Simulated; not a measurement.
# GaH4+ (singlet): PBE, r2SCAN, PBE0 over a scan of the distance H3–H5, cc-pVDZ, part 2 of 3

Gaussian basis; cc-pVDZ, all electrons in the functionals.

**18. r2SCAN, 1.035 Å**

The input, in.yaml:

```yaml
crystal:
  periodic: [false, false, false]
  atoms:
    - {symbol: Ga, position_ang: [0.000000, 0.003689, -0.055194]}
    - {symbol: H, position_ang: [0.000000, 1.524362, -0.197915]}
    - {symbol: H, position_ang: [0.000000, 0.386211, 2.106890]}
    - {symbol: H, position_ang: [0.000000, -1.516984, -0.197915]}
    - {symbol: H, position_ang: [0.000000, -0.648789, 2.106890]}
basis:
  gaussian: {orbitals: cc-pVDZ}
total_charge: 1
hamiltonian: {xc: {name: r2SCAN}}
output: {forces: true}
```

Launch:

```
dft run in.yaml --threads 1 --pin off --events-out ev --progress --plain --max-ram 2393MiB
```

What it wrote, cut to the lines that bear on the results:

```text
Functional definition: r2SCAN
  name "r2SCAN"
  cite "Furness, Kaplan, Ning, Perdew & Sun, J. Phys. Chem. Lett. 11, 8208 (2020) doi:10.1021/acs.jpclett.0c02405"
  cite "Furness, Kaplan, Ning, Perdew & Sun, J. Phys. Chem. Lett. 11, 9248 (2020) doi:10.1021/acs.jpclett.0c03077"
  parent r2scan
[...]
610 factors; their error is unknown
[...]
Atom 1 at     0.000000     1.524362    -0.197915 Å, force    -0.000000    -0.006671    -0.004425 eV/Å
Atom 2 at     0.000000     0.386211     2.106890 Å, force    -0.000000    -3.923214    -0.060890 eV/Å
Atom 3 at     0.000000    -1.516984    -0.197915 Å, force    -0.000000     0.015017    -0.123016 eV/Å
Atom 4 at     0.000000    -0.648789     2.106890 Å, force     0.000000     4.036858    -0.134060 eV/Å
Dipole moment:     0.000000    -0.018852     0.291083 e Å
```

Run time: 2 s. Hardware: 1 thread of Arm Neoverse V1, shared host.

From 0.765 Å: +64.8 kJ/mol.

**19. r2SCAN, 1.227 Å**

The input, in.yaml:

```yaml
crystal:
  periodic: [false, false, false]
  atoms:
    - {symbol: Ga, position_ang: [0.000000, 0.006313, -0.055194]}
    - {symbol: H, position_ang: [0.000000, 1.526986, -0.197915]}
    - {symbol: H, position_ang: [0.000000, 0.388835, 2.106890]}
    - {symbol: H, position_ang: [0.000000, -1.514360, -0.197915]}
    - {symbol: H, position_ang: [0.000000, -0.838165, 2.106890]}
basis:
  gaussian: {orbitals: cc-pVDZ}
total_charge: 1
hamiltonian: {xc: {name: r2SCAN}}
output: {forces: true}
```

The command is unchanged.

What it wrote, cut to the lines that bear on the results:

```text
Functional definition: r2SCAN
  name "r2SCAN"
  cite "Furness, Kaplan, Ning, Perdew & Sun, J. Phys. Chem. Lett. 11, 8208 (2020) doi:10.1021/acs.jpclett.0c02405"
  cite "Furness, Kaplan, Ning, Perdew & Sun, J. Phys. Chem. Lett. 11, 9248 (2020) doi:10.1021/acs.jpclett.0c03077"
  parent r2scan
[...]
610 factors; their error is unknown
[...]
Atom 1 at     0.000000     1.526986    -0.197915 Å, force    -0.000000     0.007505     0.004095 eV/Å
Atom 2 at     0.000000     0.388835     2.106890 Å, force    -0.000000    -4.196646    -0.121468 eV/Å
Atom 3 at     0.000000    -1.514360    -0.197915 Å, force    -0.000000     0.009954    -0.203235 eV/Å
Atom 4 at     0.000000    -0.838165     2.106890 Å, force     0.000000     4.402875    -0.206726 eV/Å
Dipole moment:    -0.000000    -0.042064     0.319773 e Å
```

Run time: 2 s. Hardware: 1 thread of Arm Neoverse V1, shared host.

From 0.765 Å: +144.5 kJ/mol.

**20. r2SCAN, 1.446 Å**

The input, in.yaml:

```yaml
crystal:
  periodic: [false, false, false]
  atoms:
    - {symbol: Ga, position_ang: [0.000000, 0.009306, -0.055194]}
    - {symbol: H, position_ang: [0.000000, 1.529979, -0.197915]}
    - {symbol: H, position_ang: [0.000000, 0.391828, 2.106890]}
    - {symbol: H, position_ang: [0.000000, -1.511367, -0.197915]}
    - {symbol: H, position_ang: [0.000000, -1.054172, 2.106890]}
basis:
  gaussian: {orbitals: cc-pVDZ}
total_charge: 1
magnetization: {spin_polarized: true, initial_magnetization: 0}
hamiltonian: {xc: {name: r2SCAN}}
```

Launched as before.

What it wrote, cut to the lines that bear on the results:

```text
Functional definition: r2SCAN
  name "r2SCAN"
  cite "Furness, Kaplan, Ning, Perdew & Sun, J. Phys. Chem. Lett. 11, 8208 (2020) doi:10.1021/acs.jpclett.0c02405"
  cite "Furness, Kaplan, Ning, Perdew & Sun, J. Phys. Chem. Lett. 11, 9248 (2020) doi:10.1021/acs.jpclett.0c03077"
  parent r2scan
[...]
610 factors; their error is unknown
[...]
mean field -52429.97317532 eV, -1926.7659758807 hartree, gradient 2.0e-5 eV, S^2 0.000000; 1 other end points of the search recorded, 0 dependent functions left out
reference -52429.97318800 eV, -1926.7659763466 hartree; 17, 17 occupied and 30, 30 virtual orbitals, 610 factors
Total energy: -52429.97318800 eV, -1926.7659763466 hartree
```

Wall time 4.4 s (1 thread of Arm Neoverse V1, shared host).

From the report: ⟨S²⟩ of the determinant 0.000 (pure singlet: 0.00).

From 0.765 Å: +234.8 kJ/mol.

**21. r2SCAN, 1.662 Å**

The input, in.yaml:

```yaml
crystal:
  periodic: [false, false, false]
  atoms:
    - {symbol: Ga, position_ang: [0.000000, 0.012258, -0.055194]}
    - {symbol: H, position_ang: [0.000000, 1.532931, -0.197915]}
    - {symbol: H, position_ang: [0.000000, 0.394780, 2.106890]}
    - {symbol: H, position_ang: [0.000000, -1.508415, -0.197915]}
    - {symbol: H, position_ang: [0.000000, -1.267220, 2.106890]}
basis:
  gaussian: {orbitals: cc-pVDZ}
total_charge: 1
magnetization: {spin_polarized: true, initial_magnetization: 0}
hamiltonian: {xc: {name: r2SCAN}}
```

Same command.

What it wrote, cut to the lines that bear on the results:

```text
Functional definition: r2SCAN
  name "r2SCAN"
  cite "Furness, Kaplan, Ning, Perdew & Sun, J. Phys. Chem. Lett. 11, 8208 (2020) doi:10.1021/acs.jpclett.0c02405"
  cite "Furness, Kaplan, Ning, Perdew & Sun, J. Phys. Chem. Lett. 11, 9248 (2020) doi:10.1021/acs.jpclett.0c03077"
  parent r2scan
[...]
610 factors; their error is unknown
[...]
mean field -52429.19110456 eV, -1926.7372353105 hartree, gradient 1.6e-5 eV, S^2 0.254090; 3 other end points of the search recorded, 0 dependent functions left out
reference -52429.19111760 eV, -1926.7372357896 hartree; 17, 17 occupied and 30, 30 virtual orbitals, 610 factors
Total energy: -52429.19111760 eV, -1926.7372357896 hartree
```

Run time: 9 s. Hardware: 1 thread of Arm Neoverse V1, shared host.

From the report: ⟨S²⟩ of the determinant 0.254 (pure singlet: 0.00).

From 0.765 Å: +310.3 kJ/mol.

**22. r2SCAN, 2.057 Å**

The input, in.yaml:

```yaml
crystal:
  periodic: [false, false, false]
  atoms:
    - {symbol: Ga, position_ang: [0.000000, 0.017656, -0.055194]}
    - {symbol: H, position_ang: [0.000000, 1.538329, -0.197915]}
    - {symbol: H, position_ang: [0.000000, 0.400178, 2.106890]}
    - {symbol: H, position_ang: [0.000000, -1.503017, -0.197915]}
    - {symbol: H, position_ang: [0.000000, -1.656822, 2.106890]}
basis:
  gaussian: {orbitals: cc-pVDZ}
total_charge: 1
magnetization: {spin_polarized: true, initial_magnetization: 0}
hamiltonian: {xc: {name: r2SCAN}}
```

The command is unchanged.

What it wrote, cut to the lines that bear on the results:

```text
Functional definition: r2SCAN
  name "r2SCAN"
  cite "Furness, Kaplan, Ning, Perdew & Sun, J. Phys. Chem. Lett. 11, 8208 (2020) doi:10.1021/acs.jpclett.0c02405"
  cite "Furness, Kaplan, Ning, Perdew & Sun, J. Phys. Chem. Lett. 11, 9248 (2020) doi:10.1021/acs.jpclett.0c03077"
  parent r2scan
[...]
610 factors; their error is unknown
[...]
mean field -52428.44483631 eV, -1926.7098104579 hartree, gradient 9.7e-6 eV, S^2 0.642083; 3 other end points of the search recorded, 0 dependent functions left out
reference -52428.44484996 eV, -1926.7098109597 hartree; 17, 17 occupied and 30, 30 virtual orbitals, 610 factors
Total energy: -52428.44484996 eV, -1926.7098109597 hartree
```

Wall time 9.5 s (1 thread of Arm Neoverse V1, shared host).

From the report: ⟨S²⟩ of the determinant 0.642 (pure singlet: 0.00). The determinant is far from a pure spin state, so its energy mixes those of several spin states (harmless only where they are near-degenerate, as at dissociation).

From 0.765 Å: +382.3 kJ/mol.

**23. r2SCAN, 2.615 Å**

The input, in.yaml:

```yaml
crystal:
  periodic: [false, false, false]
  atoms:
    - {symbol: Ga, position_ang: [0.000000, 0.025282, -0.055194]}
    - {symbol: H, position_ang: [0.000000, 1.545955, -0.197915]}
    - {symbol: H, position_ang: [0.000000, 0.407804, 2.106890]}
    - {symbol: H, position_ang: [0.000000, -1.495391, -0.197915]}
    - {symbol: H, position_ang: [0.000000, -2.207196, 2.106890]}
basis:
  gaussian: {orbitals: cc-pVDZ}
total_charge: 1
magnetization: {spin_polarized: true, initial_magnetization: 0}
hamiltonian: {xc: {name: r2SCAN}}
```

The command is unchanged.

What it wrote, cut to the lines that bear on the results:

```text
Functional definition: r2SCAN
  name "r2SCAN"
  cite "Furness, Kaplan, Ning, Perdew & Sun, J. Phys. Chem. Lett. 11, 8208 (2020) doi:10.1021/acs.jpclett.0c02405"
  cite "Furness, Kaplan, Ning, Perdew & Sun, J. Phys. Chem. Lett. 11, 9248 (2020) doi:10.1021/acs.jpclett.0c03077"
  parent r2scan
[...]
610 factors; their error is unknown
[...]
mean field -52428.03795781 eV, -1926.6948579492 hartree, gradient 2.7e-5 eV, S^2 0.878175; 3 other end points of the search recorded, 0 dependent functions left out
reference -52428.03797229 eV, -1926.6948584812 hartree; 17, 17 occupied and 30, 30 virtual orbitals, 610 factors
Total energy: -52428.03797229 eV, -1926.6948584812 hartree
```

It took 8.5 s on 1 thread of Arm Neoverse V1, shared host.

From the report: ⟨S²⟩ of the determinant 0.878 (pure singlet: 0.00). The determinant is far from a pure spin state, so its energy mixes those of several spin states (harmless only where they are near-degenerate, as at dissociation).

From 0.765 Å: +421.6 kJ/mol.

**24. PBE0, 0.620 Å**

The input, in.yaml:

```yaml
crystal:
  periodic: [false, false, false]
  atoms:
    - {symbol: Ga, position_ang: [0.000000, -0.001982, -0.055194]}
    - {symbol: H, position_ang: [0.000000, 1.518691, -0.197915]}
    - {symbol: H, position_ang: [0.000000, 0.380540, 2.106890]}
    - {symbol: H, position_ang: [0.000000, -1.522655, -0.197915]}
    - {symbol: H, position_ang: [0.000000, -0.239460, 2.106890]}
basis:
  gaussian: {orbitals: cc-pVDZ}
total_charge: 1
hamiltonian: {xc: {name: PBE0}}
output: {orbitals: {seedname: orbitals}}
```

Same command.

What it wrote, cut to the lines that bear on the results:

```text
Functional definition: PBE0
  name "PBE0"
  cite "Adamo & Barone, J. Chem. Phys. 110, 6158 (1999) doi:10.1063/1.478522"
  cite "Perdew, Burke & Ernzerhof, Phys. Rev. Lett. 77, 3865 (1996) doi:10.1103/PhysRevLett.77.3865"
  parent pbe
[...]
492 factors; integrals over basis functions are off by at most 1.4e-3 eV
[...]
mean field -52425.30173462 eV, -1926.5943036016 hartree, gradient 2.4e-5 eV, S^2 0.000000; 0 other end points of the search recorded, 0 dependent functions left out
reference -52425.30176110 eV, -1926.5943045747 hartree; 17, 17 occupied and 30, 30 virtual orbitals, 492 factors
Total energy: -52425.30176110 eV, -1926.5943045747 hartree
```

Run time: 0.99 s. Hardware: 1 thread of Arm Neoverse V1, shared host.

**25. PBE0, 0.687 Å**

The input, in.yaml:

```yaml
crystal:
  periodic: [false, false, false]
  atoms:
    - {symbol: Ga, position_ang: [0.000000, -0.001067, -0.055194]}
    - {symbol: H, position_ang: [0.000000, 1.519606, -0.197915]}
    - {symbol: H, position_ang: [0.000000, 0.381455, 2.106890]}
    - {symbol: H, position_ang: [0.000000, -1.521740, -0.197915]}
    - {symbol: H, position_ang: [0.000000, -0.305545, 2.106890]}
basis:
  gaussian: {orbitals: cc-pVDZ}
total_charge: 1
hamiltonian: {xc: {name: PBE0}}
output: {orbitals: {seedname: orbitals}}
```

Launched as before.

What it wrote, cut to the lines that bear on the results:

```text
Functional definition: PBE0
  name "PBE0"
  cite "Adamo & Barone, J. Chem. Phys. 110, 6158 (1999) doi:10.1063/1.478522"
  cite "Perdew, Burke & Ernzerhof, Phys. Rev. Lett. 77, 3865 (1996) doi:10.1103/PhysRevLett.77.3865"
  parent pbe
[...]
492 factors; integrals over basis functions are off by at most 1.3e-3 eV
[...]
mean field -52425.71010756 eV, -1926.6093110303 hartree, gradient 2.1e-5 eV, S^2 0.000000; 0 other end points of the search recorded, 0 dependent functions left out
reference -52425.71013386 eV, -1926.6093119967 hartree; 17, 17 occupied and 30, 30 virtual orbitals, 492 factors
Total energy: -52425.71013386 eV, -1926.6093119967 hartree
```

Wall time 0.99 s (1 thread of Arm Neoverse V1, shared host).

**26. PBE0, 0.765 Å**

The input, in.yaml:

```yaml
crystal:
  periodic: [false, false, false]
  atoms:
    - {symbol: Ga, position_ang: [0.000000, 0.000000, -0.055194]}
    - {symbol: H, position_ang: [0.000000, 1.520673, -0.197915]}
    - {symbol: H, position_ang: [0.000000, 0.382522, 2.106890]}
    - {symbol: H, position_ang: [0.000000, -1.520673, -0.197915]}
    - {symbol: H, position_ang: [0.000000, -0.382522, 2.106890]}
basis:
  gaussian: {orbitals: cc-pVDZ}
total_charge: 1
hamiltonian: {xc: {name: PBE0}}
output: {orbitals: {seedname: orbitals}}
```

Same command.

What it wrote, cut to the lines that bear on the results:

```text
Functional definition: PBE0
  name "PBE0"
  cite "Adamo & Barone, J. Chem. Phys. 110, 6158 (1999) doi:10.1063/1.478522"
  cite "Perdew, Burke & Ernzerhof, Phys. Rev. Lett. 77, 3865 (1996) doi:10.1103/PhysRevLett.77.3865"
  parent pbe
[...]
492 factors; integrals over basis functions are off by at most 1.5e-3 eV
[...]
mean field -52425.86825139 eV, -1926.6151227087 hartree, gradient 8.1e-5 eV, S^2 0.000000; 0 other end points of the search recorded, 0 dependent functions left out
reference -52425.86827747 eV, -1926.6151236673 hartree; 17, 17 occupied and 30, 30 virtual orbitals, 492 factors
Total energy: -52425.86827747 eV, -1926.6151236673 hartree
```

Wall time 0.96 s (1 thread of Arm Neoverse V1, shared host).

**27. PBE0, 0.841 Å**

The input, in.yaml:

```yaml
crystal:
  periodic: [false, false, false]
  atoms:
    - {symbol: Ga, position_ang: [0.000000, 0.001038, -0.055194]}
    - {symbol: H, position_ang: [0.000000, 1.521711, -0.197915]}
    - {symbol: H, position_ang: [0.000000, 0.383560, 2.106890]}
    - {symbol: H, position_ang: [0.000000, -1.519635, -0.197915]}
    - {symbol: H, position_ang: [0.000000, -0.457440, 2.106890]}
basis:
  gaussian: {orbitals: cc-pVDZ}
total_charge: 1
hamiltonian: {xc: {name: PBE0}}
output: {forces: true, orbitals: {seedname: orbitals}}
```

Same command.

What it wrote, cut to the lines that bear on the results:

```text
Functional definition: PBE0
  name "PBE0"
  cite "Adamo & Barone, J. Chem. Phys. 110, 6158 (1999) doi:10.1063/1.478522"
  cite "Perdew, Burke & Ernzerhof, Phys. Rev. Lett. 77, 3865 (1996) doi:10.1103/PhysRevLett.77.3865"
  parent pbe
[...]
494 factors; integrals over basis functions are off by at most 1.3e-3 eV
[...]
Atom 1 at     0.000000     1.521711    -0.197915 Å, force    -0.000000     0.083653    -0.011938 eV/Å
Atom 2 at     0.000000     0.383560     2.106890 Å, force    -0.000000    -1.650217    -0.003228 eV/Å
Atom 3 at     0.000000    -1.519635    -0.197915 Å, force    -0.000000    -0.081563    -0.042486 eV/Å
Atom 4 at     0.000000    -0.457440     2.106890 Å, force     0.000000     1.678184    -0.032611 eV/Å
Dipole moment:    -0.000000    -0.003563     0.243550 e Å
```

It took 1.3 s on 1 thread of Arm Neoverse V1, shared host.

From 0.765 Å: +5.2 kJ/mol.

**28. PBE0, 0.911 Å**

The input, in.yaml:

```yaml
crystal:
  periodic: [false, false, false]
  atoms:
    - {symbol: Ga, position_ang: [0.000000, 0.001995, -0.055194]}
    - {symbol: H, position_ang: [0.000000, 1.522668, -0.197915]}
    - {symbol: H, position_ang: [0.000000, 0.384517, 2.106890]}
    - {symbol: H, position_ang: [0.000000, -1.518678, -0.197915]}
    - {symbol: H, position_ang: [0.000000, -0.526483, 2.106890]}
basis:
  gaussian: {orbitals: cc-pVDZ}
total_charge: 1
hamiltonian: {xc: {name: PBE0}}
output: {orbitals: {seedname: orbitals}}
```

Launched as before.

What it wrote, cut to the lines that bear on the results:

```text
Functional definition: PBE0
  name "PBE0"
  cite "Adamo & Barone, J. Chem. Phys. 110, 6158 (1999) doi:10.1063/1.478522"
  cite "Perdew, Burke & Ernzerhof, Phys. Rev. Lett. 77, 3865 (1996) doi:10.1103/PhysRevLett.77.3865"
  parent pbe
[...]
494 factors; integrals over basis functions are off by at most 1.3e-3 eV
[...]
mean field -52425.65098889 eV, -1926.6071384592 hartree, gradient 4.0e-5 eV, S^2 0.000000; 0 other end points of the search recorded, 0 dependent functions left out
reference -52425.65101479 eV, -1926.6071394110 hartree; 17, 17 occupied and 30, 30 virtual orbitals, 494 factors
Total energy: -52425.65101479 eV, -1926.6071394110 hartree
```

Wall time 1 s (1 thread of Arm Neoverse V1, shared host).

From 0.765 Å: +21.0 kJ/mol.

**29. PBE0, 1.035 Å**

The input, in.yaml:

```yaml
crystal:
  periodic: [false, false, false]
  atoms:
    - {symbol: Ga, position_ang: [0.000000, 0.003689, -0.055194]}
    - {symbol: H, position_ang: [0.000000, 1.524362, -0.197915]}
    - {symbol: H, position_ang: [0.000000, 0.386211, 2.106890]}
    - {symbol: H, position_ang: [0.000000, -1.516984, -0.197915]}
    - {symbol: H, position_ang: [0.000000, -0.648789, 2.106890]}
basis:
  gaussian: {orbitals: cc-pVDZ}
total_charge: 1
hamiltonian: {xc: {name: PBE0}}
output: {forces: true, orbitals: {seedname: orbitals}}
```

Same command.

What it wrote, cut to the lines that bear on the results:

```text
Functional definition: PBE0
  name "PBE0"
  cite "Adamo & Barone, J. Chem. Phys. 110, 6158 (1999) doi:10.1063/1.478522"
  cite "Perdew, Burke & Ernzerhof, Phys. Rev. Lett. 77, 3865 (1996) doi:10.1103/PhysRevLett.77.3865"
  parent pbe
[...]
495 factors; integrals over basis functions are off by at most 1.3e-3 eV
[...]
Atom 1 at     0.000000     1.524362    -0.197915 Å, force     0.000000     0.091527    -0.010355 eV/Å
Atom 2 at     0.000000     0.386211     2.106890 Å, force     0.000000    -3.915108    -0.034230 eV/Å
Atom 3 at     0.000000    -1.516984    -0.197915 Å, force     0.000000    -0.083881    -0.126684 eV/Å
Atom 4 at     0.000000    -0.648789     2.106890 Å, force    -0.000000     4.028571    -0.123255 eV/Å
Dipole moment:     0.000000    -0.018936     0.286136 e Å
```

It took 1.3 s on 1 thread of Arm Neoverse V1, shared host.

From 0.765 Å: +63.4 kJ/mol.

**30. PBE0, 1.227 Å**

The input, in.yaml:

```yaml
crystal:
  periodic: [false, false, false]
  atoms:
    - {symbol: Ga, position_ang: [0.000000, 0.006313, -0.055194]}
    - {symbol: H, position_ang: [0.000000, 1.526986, -0.197915]}
    - {symbol: H, position_ang: [0.000000, 0.388835, 2.106890]}
    - {symbol: H, position_ang: [0.000000, -1.514360, -0.197915]}
    - {symbol: H, position_ang: [0.000000, -0.838165, 2.106890]}
basis:
  gaussian: {orbitals: cc-pVDZ}
total_charge: 1
hamiltonian: {xc: {name: PBE0}}
output: {forces: true, orbitals: {seedname: orbitals}}
```

Same command.

What it wrote, cut to the lines that bear on the results:

```text
Functional definition: PBE0
  name "PBE0"
  cite "Adamo & Barone, J. Chem. Phys. 110, 6158 (1999) doi:10.1063/1.478522"
  cite "Perdew, Burke & Ernzerhof, Phys. Rev. Lett. 77, 3865 (1996) doi:10.1103/PhysRevLett.77.3865"
  parent pbe
[...]
497 factors; integrals over basis functions are off by at most 1.3e-3 eV
[...]
Atom 1 at     0.000000     1.526986    -0.197915 Å, force    -0.000000     0.103209    -0.003037 eV/Å
Atom 2 at     0.000000     0.388835     2.106890 Å, force     0.000000    -4.239575    -0.081959 eV/Å
Atom 3 at     0.000000    -1.514360    -0.197915 Å, force     0.000000    -0.087820    -0.207371 eV/Å
Atom 4 at     0.000000    -0.838165     2.106890 Å, force    -0.000000     4.446622    -0.196671 eV/Å
Dipole moment:    -0.000000    -0.043073     0.318537 e Å
```

Wall time 1.3 s (1 thread of Arm Neoverse V1, shared host).

From 0.765 Å: +143.5 kJ/mol.

**31. PBE0, 1.446 Å**

The input, in.yaml:

```yaml
crystal:
  periodic: [false, false, false]
  atoms:
    - {symbol: Ga, position_ang: [0.000000, 0.009306, -0.055194]}
    - {symbol: H, position_ang: [0.000000, 1.529979, -0.197915]}
    - {symbol: H, position_ang: [0.000000, 0.391828, 2.106890]}
    - {symbol: H, position_ang: [0.000000, -1.511367, -0.197915]}
    - {symbol: H, position_ang: [0.000000, -1.054172, 2.106890]}
basis:
  gaussian: {orbitals: cc-pVDZ}
total_charge: 1
magnetization: {spin_polarized: true, initial_magnetization: 0}
hamiltonian: {xc: {name: PBE0}}
output: {orbitals: {seedname: orbitals}}
```

Launched as before.

What it wrote, cut to the lines that bear on the results:

```text
Functional definition: PBE0
  name "PBE0"
  cite "Adamo & Barone, J. Chem. Phys. 110, 6158 (1999) doi:10.1063/1.478522"
  cite "Perdew, Burke & Ernzerhof, Phys. Rev. Lett. 77, 3865 (1996) doi:10.1103/PhysRevLett.77.3865"
  parent pbe
[...]
497 factors; integrals over basis functions are off by at most 1.4e-3 eV
[...]
mean field -52423.42960780 eV, -1926.5255042097 hartree, gradient 4.1e-5 eV, S^2 0.000000; 1 other end points of the search recorded, 0 dependent functions left out
reference -52423.42963406 eV, -1926.5255051749 hartree; 17, 17 occupied and 30, 30 virtual orbitals, 497 factors
Total energy: -52423.42963406 eV, -1926.5255051749 hartree
```

Run time: 1.9 s. Hardware: 1 thread of Arm Neoverse V1, shared host.

From the report: ⟨S²⟩ of the determinant 0.000 (pure singlet: 0.00).

From 0.765 Å: +235.3 kJ/mol.

**32. PBE0, 1.662 Å**

The input, in.yaml:

```yaml
crystal:
  periodic: [false, false, false]
  atoms:
    - {symbol: Ga, position_ang: [0.000000, 0.012258, -0.055194]}
    - {symbol: H, position_ang: [0.000000, 1.532931, -0.197915]}
    - {symbol: H, position_ang: [0.000000, 0.394780, 2.106890]}
    - {symbol: H, position_ang: [0.000000, -1.508415, -0.197915]}
    - {symbol: H, position_ang: [0.000000, -1.267220, 2.106890]}
basis:
  gaussian: {orbitals: cc-pVDZ}
total_charge: 1
magnetization: {spin_polarized: true, initial_magnetization: 0}
hamiltonian: {xc: {name: PBE0}}
output: {orbitals: {seedname: orbitals}}
```

The command is unchanged.

What it wrote, cut to the lines that bear on the results:

```text
Functional definition: PBE0
  name "PBE0"
  cite "Adamo & Barone, J. Chem. Phys. 110, 6158 (1999) doi:10.1063/1.478522"
  cite "Perdew, Burke & Ernzerhof, Phys. Rev. Lett. 77, 3865 (1996) doi:10.1103/PhysRevLett.77.3865"
  parent pbe
[...]
496 factors; integrals over basis functions are off by at most 1.4e-3 eV
[...]
mean field -52422.58994959 eV, -1926.4946473397 hartree, gradient 2.2e-5 eV, S^2 0.123326; 3 other end points of the search recorded, 0 dependent functions left out
reference -52422.58997656 eV, -1926.4946483308 hartree; 17, 17 occupied and 30, 30 virtual orbitals, 496 factors
Total energy: -52422.58997656 eV, -1926.4946483308 hartree
```

Run time: 4.9 s. Hardware: 1 thread of Arm Neoverse V1, shared host.

From the report: ⟨S²⟩ of the determinant 0.123 (pure singlet: 0.00).

From 0.765 Å: +316.3 kJ/mol.

[end of part 2 of 3]
